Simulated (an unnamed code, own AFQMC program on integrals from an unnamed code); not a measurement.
**BGeH (singlet): quantum Monte Carlo beside coupled cluster at distance Ge1–B2 = 1.750 Å, cc-pVDZ**

How near does AFQMC come to the top of the ladder for BGeH (singlet)?

Method: cc-pVDZ, frozen cores; program: unnamed code, Gaussian basis, and an in-house AFQMC program on its integrals; all values are calculated.

The runs, in order: PBE (unrestricted); r2SCAN (unrestricted); PBE0 (unrestricted); B3LYP (unrestricted); wB97M-V (unrestricted); B2PLYP (unrestricted); CCSD(T) on RHF; CCSDT(Q) on RHF; Phaseless AFQMC, CISD trial on RHF; UHF; CCSD(T) on UHF; CCSDT(Q) on UHF; Phaseless AFQMC, CISD trial on UHF.

6 further runs of the same task are left out: 6 that didn't finish.

## (1) The system

The geometry derives from a PBE0/def2-TZVP stationary point (not a proven minimum). One bond is set to the value named and the two fragments are kept rigid. No spin-orbit coupling is included. The filled d shell of Ge may be among the frozen orbitals whatever the setting's name suggests; the logs give the count.

3 atoms, charge 0, spin multiplicity 1.

Atoms are counted from 1 here; the program's logs count them from 0.

Bond lengths: Ge1–B2 1.750 Å, B2–H3 1.188 Å. Angles: Ge1–B2–H3 180.0°.

## (2) PBE (unrestricted)

in.yaml reads:

```yaml
crystal:
  periodic: [false, false, false]
  atoms:
    - {symbol: Ge, position_ang: [0.000000, 0.000000, 1.562616]}
    - {symbol: B, position_ang: [0.000000, 0.000000, -0.187384]}
    - {symbol: H, position_ang: [0.000000, 0.000000, -1.375233]}
basis:
  gaussian: {orbitals: cc-pVDZ}
magnetization: {spin_polarized: true, initial_magnetization: 0}
hamiltonian: {xc: {name: PBE}}
output: {orbitals: {seedname: orbitals}}
```

The run is started by

```bash
$ dft run in.yaml --threads 1 --pin off --events-out ev --progress --plain --max-ram 1382MiB
```

Output:

```text
Functional definition: PBE
  name "PBE"
  cite "Perdew, Burke & Ernzerhof, Phys. Rev. Lett. 77, 3865 (1996) doi:10.1103/PhysRevLett.77.3865"
  parent pbe
  parameter kappa = 0.804
  parameter beta = 0.06672455060314922
  exchange = pbe_x(kappa = kappa, mu = beta*pi^2/3)
  correlation = pbe_c(beta = beta)
587 factors; their error is unknown
mean field evaluation 1: about -57193.0527 eV, gradient 1.8e1 eV
mean field evaluation 2: about -57188.0270 eV, gradient 2.7e1 eV
mean field evaluation 4: about -57195.4645 eV, gradient 3.6e0 eV
mean field evaluation 8: about -57195.5722 eV, gradient 1.5e0 eV
mean field evaluation 16: about -57195.5764 eV, gradient 1.4e-5 eV
mean field evaluation 32: about -57195.6475 eV, gradient 2.6e-1 eV
mean field evaluation 64: about -57194.5838 eV, gradient 6.7e0 eV
mean field evaluation 96: about -57195.4974 eV, gradient 2.7e0 eV
mean field evaluation 128: about -57196.3329 eV, gradient 1.2e-1 eV
mean field -57196.33307260 eV, -2101.9264713512 hartree, gradient 7.7e-5 eV, S^2 1.003852; 11 other end points of the search recorded, 0 dependent functions left out
reference -57196.33309733 eV, -2101.9264722599 hartree; 19, 19 occupied and 27, 27 virtual orbitals, 587 factors
Total energy: -57196.33309733 eV, -2101.9264722599 hartree
```

Run time: 6.5 s. Hardware: 1 thread of Intel Xeon Platinum 8488C (Sapphire Rapids), shared host.

From the report: ⟨S²⟩ of the determinant 1.004 (pure singlet: 0.00). The determinant is far from a pure spin state, so its energy mixes those of several spin states (harmless only where they are near-degenerate, as at dissociation).

## (3) r2SCAN (unrestricted)

Edit in.yaml of step 2 so:

```diff
@@ -9,3 +9,2 @@
 magnetization: {spin_polarized: true, initial_magnetization: 0}
-hamiltonian: {xc: {name: PBE}}
-output: {orbitals: {seedname: orbitals}}
+hamiltonian: {xc: {name: r2SCAN}}
```

Same command.

Output:

```text
Functional definition: r2SCAN
  name "r2SCAN"
  cite "Furness, Kaplan, Ning, Perdew & Sun, J. Phys. Chem. Lett. 11, 8208 (2020) doi:10.1021/acs.jpclett.0c02405"
  cite "Furness, Kaplan, Ning, Perdew & Sun, J. Phys. Chem. Lett. 11, 9248 (2020) doi:10.1021/acs.jpclett.0c03077"
  parent r2scan
  parameter k0 = 0.174
  parameter k1 = 0.065
  parameter a1 = 4.9479
  exchange = r2scan_x(k0 = k0, k1 = k1, a1 = a1)
  correlation = r2scan_c
587 factors; their error is unknown
mean field evaluation 1: about -57202.8422 eV, gradient 1.4e1 eV
mean field evaluation 2: about -57199.6980 eV, gradient 2.2e1 eV
mean field evaluation 4: about -57204.3470 eV, gradient 2.8e0 eV
mean field evaluation 8: about -57204.4138 eV, gradient 1.1e0 eV
mean field evaluation 16: about -57202.7259 eV, gradient 1.4e1 eV
mean field evaluation 32: about -57204.4140 eV, gradient 1.0e-4 eV
mean field evaluation 64: about -57204.9913 eV, gradient 6.2e0 eV
mean field evaluation 96: about -57204.4802 eV, gradient 6.2e-1 eV
mean field -57205.38731724 eV, -2102.2592087042 hartree, gradient 7.1e-5 eV, S^2 1.008395; 11 other end points of the search recorded, 0 dependent functions left out
reference -57205.38732608 eV, -2102.2592090294 hartree; 19, 19 occupied and 27, 27 virtual orbitals, 587 factors
Total energy: -57205.38732608 eV, -2102.2592090294 hartree
```

It took 12 s on 1 thread of Intel Xeon Platinum 8488C (Sapphire Rapids), shared host.

From the report: ⟨S²⟩ of the determinant 1.008 (pure singlet: 0.00). The determinant is far from a pure spin state, so its energy mixes those of several spin states (harmless only where they are near-degenerate, as at dissociation).

## (4) PBE0 (unrestricted)

Edit in.yaml of step 3 so:

```diff
@@ -9,2 +9,3 @@
 magnetization: {spin_polarized: true, initial_magnetization: 0}
-hamiltonian: {xc: {name: r2SCAN}}
+hamiltonian: {xc: {name: PBE0}}
+output: {orbitals: {seedname: orbitals}}
```

Same command.

Output:

```text
Functional definition: PBE0
  name "PBE0"
  cite "Adamo & Barone, J. Chem. Phys. 110, 6158 (1999) doi:10.1063/1.478522"
  cite "Perdew, Burke & Ernzerhof, Phys. Rev. Lett. 77, 3865 (1996) doi:10.1103/PhysRevLett.77.3865"
  parent pbe
  parameter a = 0.25
  parameter kappa = 0.804
  parameter beta = 0.06672455060314922
  exchange = (1 - a)*pbe_x(kappa = kappa, mu = beta*pi^2/3) + a*exact_x
  correlation = pbe_c(beta = beta)
506 factors; integrals over basis functions are off by at most 1.2e-3 eV
mean field evaluation 1: about -57196.0258 eV, gradient 1.2e1 eV
mean field evaluation 2: about -57195.3218 eV, gradient 1.4e1 eV
mean field evaluation 4: about -57197.1856 eV, gradient 3.4e-1 eV
mean field evaluation 8: about -57197.2083 eV, gradient 3.6e-3 eV
mean field evaluation 16: about -57197.2431 eV, gradient 4.3e-1 eV
mean field evaluation 32: about -57197.2670 eV, gradient 1.6e-1 eV
mean field evaluation 64: about -57197.2083 eV, gradient 1.5e-4 eV
mean field -57197.98821426 eV, -2101.9872966850 hartree, gradient 7.7e-6 eV, S^2 1.004986; 7 other end points of the search recorded, 0 dependent functions left out
reference -57197.98823279 eV, -2101.9872973663 hartree; 19, 19 occupied and 27, 27 virtual orbitals, 506 factors
Total energy: -57197.98823279 eV, -2101.9872973663 hartree
```

Run time: 4.4 s. Hardware: 1 thread of Intel Xeon Platinum 8488C (Sapphire Rapids), shared host.

From the report: ⟨S²⟩ of the determinant 1.005 (pure singlet: 0.00). The determinant is far from a pure spin state, so its energy mixes those of several spin states (harmless only where they are near-degenerate, as at dissociation).

## (5) B3LYP (unrestricted)

Edit in.yaml of step 4 so:

```diff
@@ -9,3 +9,2 @@
 magnetization: {spin_polarized: true, initial_magnetization: 0}
-hamiltonian: {xc: {name: PBE0}}
-output: {orbitals: {seedname: orbitals}}
+hamiltonian: {xc: {name: B3LYP}}
```

Same command.

Output:

```text
Functional definition: B3LYP
  name "B3LYP"
  cite "Stephens, Devlin, Chabalowski & Frisch, J. Phys. Chem. 98, 11623 (1994) doi:10.1021/j100096a001"
  cite "Becke, Phys. Rev. A 38, 3098 (1988) doi:10.1103/PhysRevA.38.3098"
  cite "Lee, Yang & Parr, Phys. Rev. B 37, 785 (1988) doi:10.1103/PhysRevB.37.785"
  cite "Vosko, Wilk & Nusair, Can. J. Phys. 58, 1200 (1980) doi:10.1139/p80-159"
  parameter a0 = 0.2
  parameter ax = 0.72
  parameter ac = 0.81
  exchange = (1 - a0 - ax)*slater_x + ax*b88_x + a0*exact_x
  correlation = (1 - ac)*vwn_rpa_c + ac*lyp_c
506 factors; integrals over basis functions are off by at most 1.2e-3 eV
mean field evaluation 1: about -57205.3482 eV, gradient 1.4e1 eV
mean field evaluation 2: about -57204.0211 eV, gradient 1.8e1 eV
mean field evaluation 4: about -57206.8601 eV, gradient 4.7e-1 eV
mean field evaluation 8: about -57206.8788 eV, gradient 5.1e-3 eV
mean field evaluation 16: about -57206.9949 eV, gradient 7.5e-1 eV
mean field evaluation 32: about -57207.3758 eV, gradient 2.5e0 eV
mean field evaluation 64: about -57207.4026 eV, gradient 4.0e0 eV
mean field -57207.56463434 eV, -2102.3392236320 hartree, gradient 6.7e-6 eV, S^2 1.003367; 7 other end points of the search recorded, 0 dependent functions left out
reference -57207.56480700 eV, -2102.3392299771 hartree; 19, 19 occupied and 27, 27 virtual orbitals, 506 factors
Total energy: -57207.56480700 eV, -2102.3392299771 hartree
```

Wall time 4.9 s (1 thread of Intel Xeon Platinum 8488C (Sapphire Rapids), shared host).

From the report: ⟨S²⟩ of the determinant 1.003 (pure singlet: 0.00). The determinant is far from a pure spin state, so its energy mixes those of several spin states (harmless only where they are near-degenerate, as at dissociation).

## (6) wB97M-V (unrestricted)

Edit in.yaml of step 5 so:

```diff
@@ -9,2 +9,3 @@
 magnetization: {spin_polarized: true, initial_magnetization: 0}
-hamiltonian: {xc: {name: B3LYP}}
+hamiltonian: {xc: {name: wB97M-V}}
+output: {orbitals: {seedname: orbitals}}
```

The command is unchanged.

Output:

```text
Functional definition: wB97M-V
  name "wB97M-V"
  cite "Mardirossian & Head-Gordon, J. Chem. Phys. 144, 214110 (2016) doi:10.1063/1.4952647"
  cite "Becke, J. Chem. Phys. 107, 8554 (1997) doi:10.1063/1.475007"
  cite "Vydrov & Van Voorhis, J. Chem. Phys. 133, 244103 (2010) doi:10.1063/1.3521275"
  # Of w^i u^j: cxij and so on, Table III.
  parameter omega = 0.3/bohr
  parameter cx = 0.15
  parameter cx01 = 1.007
  parameter cx10 = 0.259
  parameter css00 = 0.443
  parameter css04 = -1.437
  parameter css10 = -4.535
  parameter css20 = -3.390
  parameter css43 = 4.278
  parameter cos00 = 1.000
  parameter cos10 = 1.358
  parameter cos20 = 2.924
  parameter cos21 = -8.812
  parameter cos60 = -1.390
  parameter cos61 = 9.142
  parameter b = 6.0
  parameter c = 0.01
  gx(w, u) = 1 - cx + cx01*u + cx10*w
  gss(w, u) = css00 + css04*u^4 + css10*w + css20*w^2 + css43*w^4*u^3
  gos(w, u) = cos00 + cos10*w + (cos20 + cos21*u)*w^2 + (cos60 + cos61*u)*w^6
  exchange = spin_sum(e_x_unif_sr(omega)*gx(b97_w, b97_u_x)) + cx*exact_x_sr(omega) + exact_x_lr(omega)
  correlation = spin_sum(e_c_pw_mod_same_spin*gss(b97_w, b97_u_same))
      + integral(e_c_pw_mod_opposite_spin*gos(b97_w_opposite, b97_u_opposite)) + vv10(b, c)
506 factors; integrals over basis functions are off by at most 1.2e-3 eV
148 factors; integrals over basis functions are off by at most 7.1e-6 eV
mean field evaluation 1: about -57201.6477 eV, gradient 7.1e0 eV
mean field evaluation 2: about -57201.9312 eV, gradient 3.6e0 eV
mean field evaluation 4: about -57202.0388 eV, gradient 1.4e-1 eV
mean field evaluation 8: about -57202.0517 eV, gradient 1.2e-2 eV
mean field evaluation 16: about -57202.1382 eV, gradient 5.6e-1 eV
mean field evaluation 32: about -57202.0195 eV, gradient 4.5e-1 eV
mean field -57202.58811785 eV, -2102.1563400240 hartree, gradient 2.2e-5 eV, S^2 1.002331; 6 other end points of the search recorded, 0 dependent functions left out
reference -57202.58814721 eV, -2102.1563411031 hartree; 19, 19 occupied and 27, 27 virtual orbitals, 506 factors
Total energy: -57202.58814721 eV, -2102.1563411031 hartree
```

Wall time 17 s (1 thread of Intel Xeon Platinum 8488C (Sapphire Rapids), shared host).

From the report: ⟨S²⟩ of the determinant 1.002 (pure singlet: 0.00). The determinant is far from a pure spin state, so its energy mixes those of several spin states (harmless only where they are near-degenerate, as at dissociation).

## (7) B2PLYP (unrestricted)

Edit in.yaml of step 6 so:

```diff
@@ -9,3 +9,3 @@
 magnetization: {spin_polarized: true, initial_magnetization: 0}
-hamiltonian: {xc: {name: wB97M-V}}
-output: {orbitals: {seedname: orbitals}}
+hamiltonian: {xc: {name: B2PLYP}}
+correlation: {electrons: outside_noble_gas}
```

Same command.

Output:

```text
Functional definition: B2PLYP
  name "B2PLYP"
  cite "Grimme, J. Chem. Phys. 124, 034108 (2006) doi:10.1063/1.2148954"
  cite "Becke, Phys. Rev. A 38, 3098 (1988) doi:10.1103/PhysRevA.38.3098"
  cite "Lee, Yang & Parr, Phys. Rev. B 37, 785 (1988) doi:10.1103/PhysRevB.37.785"
  parameter a = 0.53
  parameter c = 0.27
  exchange = (1 - a)*b88_x + a*exact_x
  correlation = (1 - c)*lyp_c + c*(mp2_os + mp2_ss)
506 factors; integrals over basis functions are off by at most 1.2e-3 eV
mean field evaluation 1: about -57191.3996 eV, gradient 8.2e0 eV
mean field evaluation 2: about -57191.4150 eV, gradient 8.2e0 eV
mean field evaluation 4: about -57191.9613 eV, gradient 8.0e-1 eV
mean field evaluation 8: about -57191.9677 eV, gradient 6.5e-3 eV
mean field evaluation 16: about -57192.0985 eV, gradient 8.3e-1 eV
mean field evaluation 32: about -57191.9969 eV, gradient 2.9e-1 eV
mean field evaluation 64: about -57191.9677 eV, gradient 5.4e-3 eV
mean field -57192.74020456 eV, -2101.7944358859 hartree, gradient 1.4e-6 eV, S^2 1.005772; 7 other end points of the search recorded, 0 dependent functions left out
15 core orbitals not correlated: weight in the atoms' cores, before any rotation towards them, 0.998 or more for the frozen orbitals, at most 0.001 for the correlated occupied ones
reference -57192.74031521 eV, -2101.7944399523 hartree; 4, 4 occupied and 27, 27 virtual orbitals, 506 factors
second order -4.20346993 eV of doubles, -0.00000000 eV of singles
Total energy: -57193.87525209 eV, -2101.8361481134 hartree
```

Wall time 4.3 s (1 thread of Intel Xeon Platinum 8488C (Sapphire Rapids), shared host).

From the report: ⟨S²⟩ of the determinant 1.006 (pure singlet: 0.00). The determinant is far from a pure spin state, so its energy mixes those of several spin states (harmless only where they are near-degenerate, as at dissociation).

## (8) CCSD(T) on RHF

Edit in.yaml of step 7 so:

```diff
@@ -8,4 +8,3 @@
   gaussian: {orbitals: cc-pVDZ}
-magnetization: {spin_polarized: true, initial_magnetization: 0}
-hamiltonian: {xc: {name: B2PLYP}}
-correlation: {electrons: outside_noble_gas}
+magnetization: {spin_polarized: false}
+correlation: {method: ccsd_t, electrons: outside_noble_gas, hamiltonian_folder: ham}
```

The command is unchanged.

Output:

```text
Functional definition: HF
  name "HF"
  cite "Fock, Z. Phys. 61, 126 (1930) doi:10.1007/BF01340294"
  parent pbe
  exchange = exact_x
  correlation = 0
506 factors; integrals over basis functions are off by at most 1.2e-3 eV
mean field evaluation 1: about -57155.6757 eV, gradient 9.5e0 eV
mean field evaluation 2: about -57155.6932 eV, gradient 9.5e0 eV
mean field evaluation 4: about -57156.2279 eV, gradient 7.1e-1 eV
mean field evaluation 8: about -57156.2313 eV, gradient 8.8e-4 eV
mean field evaluation 16: about -57155.5981 eV, gradient 9.5e0 eV
mean field evaluation 32: about -57156.2313 eV, gradient 5.3e-6 eV
mean field evaluation 64: about -57156.1762 eV, gradient 2.9e0 eV
mean field -57156.23134718 eV, -2100.4527601237 hartree, gradient 5.3e-6 eV, S^2 0.000000; 3 other end points of the search recorded, 0 dependent functions left out; unrestricted orbitals would lower it
mean field evaluation 96: about -57157.1894 eV, gradient 3.2e-2 eV
15 core orbitals not correlated: weight in the atoms' cores, before any rotation towards them, 0.999 or more for the frozen orbitals, at most 0.001 for the correlated occupied ones
reference -57156.23134718 eV, -2100.4527601237 hartree; 4, 4 occupied and 27, 27 virtual orbitals, 506 factors
second order -3.61260311 eV of doubles, -0.00000000 eV of singles
cycle   1  -4.23077554 eV  change   -6.2e-1 eV  update   7.5e-2
cycle   2  -4.51657131 eV  change   -2.9e-1 eV  update   3.4e-2
cycle   3  -4.54233941 eV  change   -2.6e-2 eV  update   1.4e-2
cycle   4  -4.54644579 eV  change   -4.1e-3 eV  update   8.6e-3
cycle   5  -4.55022786 eV  change   -3.8e-3 eV  update   6.0e-3
cycle   6  -4.55245560 eV  change   -2.2e-3 eV  update   3.6e-3
cycle   7  -4.55398727 eV  change   -1.5e-3 eV  update   2.0e-3
cycle   8  -4.55426629 eV  change   -2.8e-4 eV  update   1.0e-3
cycle   9  -4.55399485 eV  change    2.7e-4 eV  update   3.7e-4
cycle  10  -4.55419356 eV  change   -2.0e-4 eV  update   1.1e-4
cycle  11  -4.55418243 eV  change    1.1e-5 eV  update   3.9e-5
cycle  12  -4.55418246 eV  change   -3.4e-8 eV  update   1.5e-5
cycle  13  -4.55416923 eV  change    1.3e-5 eV  update   5.1e-6
cycle  14  -4.55416807 eV  change    1.2e-6 eV  update   1.6e-6
perturbative correction -0.16874812 eV, -0.0062013789 hartree
Total energy: -57160.95426337 eV, -2100.6263240924 hartree
```

It took 1.1 s on 1 thread of Intel Xeon Platinum 8488C (Sapphire Rapids), shared host.

From the report: correlation -4.7229 eV; T1 0.014; largest double amplitude 0.14.

This run also writes the integrals to the folder ham.

## (9) CCSDT(Q) on RHF

Edit in.yaml of step 8 so:

```diff
@@ -9,2 +9,2 @@
 magnetization: {spin_polarized: false}
-correlation: {method: ccsd_t, electrons: outside_noble_gas, hamiltonian_folder: ham}
+correlation: {method: ccsdt_q, electrons: outside_noble_gas}
```

The command is unchanged.

Output:

```text
Functional definition: HF
  name "HF"
  cite "Fock, Z. Phys. 61, 126 (1930) doi:10.1007/BF01340294"
  parent pbe
  exchange = exact_x
  correlation = 0
851 factors; integrals over basis functions are off by at most 1.4e-7 eV
mean field evaluation 1: about -57155.6708 eV, gradient 9.5e0 eV
mean field evaluation 2: about -57155.6927 eV, gradient 9.5e0 eV
mean field evaluation 4: about -57156.2280 eV, gradient 7.1e-1 eV
mean field evaluation 8: about -57156.2314 eV, gradient 9.2e-4 eV
mean field evaluation 16: about -57155.6708 eV, gradient 9.5e0 eV
mean field evaluation 32: about -57156.2314 eV, gradient 1.9e-5 eV
mean field evaluation 64: about -57151.8777 eV, gradient 6.4e-2 eV
mean field evaluation 96: about -57151.8779 eV, gradient 7.8e-4 eV
mean field -57156.23139805 eV, -2100.4527619931 hartree, gradient 5.3e-6 eV, S^2 0.000000; 3 other end points of the search recorded, 0 dependent functions left out; unrestricted orbitals would lower it
15 core orbitals not correlated: weight in the atoms' cores, before any rotation towards them, 0.999 or more for the frozen orbitals, at most 0.001 for the correlated occupied ones
reference -57156.23139805 eV, -2100.4527619931 hartree; 4, 4 occupied and 27, 27 virtual orbitals, 851 factors
second order -3.61262035 eV of doubles, -0.00000000 eV of singles
cycle   1  -4.23077914 eV  change   -6.2e-1 eV  update   8.3e-2
cycle   2  -4.66658770 eV  change   -4.4e-1 eV  update   4.2e-2
cycle   3  -4.71786350 eV  change   -5.1e-2 eV  update   2.0e-2
cycle   4  -4.72317598 eV  change   -5.3e-3 eV  update   1.4e-2
cycle   5  -4.73150708 eV  change   -8.3e-3 eV  update   1.2e-2
cycle   6  -4.74219206 eV  change   -1.1e-2 eV  update   1.1e-2
cycle   7  -4.74693486 eV  change   -4.7e-3 eV  update   9.6e-3
cycle   8  -4.76158532 eV  change   -1.5e-2 eV  update   9.0e-3
cycle   9  -4.77681917 eV  change   -1.5e-2 eV  update   8.2e-3
cycle  10  -4.79881022 eV  change   -2.2e-2 eV  update   6.9e-3
cycle  11  -4.82621585 eV  change   -2.7e-2 eV  update   4.6e-3
cycle  12  -4.83372020 eV  change   -7.5e-3 eV  update   2.4e-3
cycle  13  -4.83803742 eV  change   -4.3e-3 eV  update   1.1e-3
cycle  14  -4.83829945 eV  change   -2.6e-4 eV  update   5.5e-4
cycle  15  -4.83781740 eV  change    4.8e-4 eV  update   2.3e-4
cycle  16  -4.83786503 eV  change   -4.8e-5 eV  update   1.1e-4
cycle  17  -4.83786824 eV  change   -3.2e-6 eV  update   4.5e-5
cycle  18  -4.83786953 eV  change   -1.3e-6 eV  update   2.2e-5
cycle  19  -4.83787453 eV  change   -5.0e-6 eV  update   1.1e-5
cycle  20  -4.83787127 eV  change    3.3e-6 eV  update   5.1e-6
cycle  21  -4.83787014 eV  change    1.1e-6 eV  update   3.1e-6
cycle  22  -4.83787312 eV  change   -3.0e-6 eV  update   2.1e-6
cycle  23  -4.83787723 eV  change   -4.1e-6 eV  update   1.2e-6
cycle  24  -4.83788078 eV  change   -3.6e-6 eV  update   7.0e-7
cycle  25  -4.83788198 eV  change   -1.2e-6 eV  update   3.6e-7
cycle  26  -4.83788176 eV  change    2.3e-7 eV  update   2.1e-7
perturbative correction -0.06135484 eV, -0.0022547489 hartree
WARN: these amplitudes may be one of several solutions (largest doubles amplitude 0.72, level shift 0.00 eV)
Total energy: -57161.13063465 eV, -2100.6328056174 hartree
```

It took 3.7 s on 1 thread of Intel Xeon Platinum 8488C (Sapphire Rapids), shared host.

From the report: correlation -4.8992 eV; T1 0.013; largest double amplitude 0.72. The report flags that the cluster equations may have other roots.

[end of part 1 of 2]
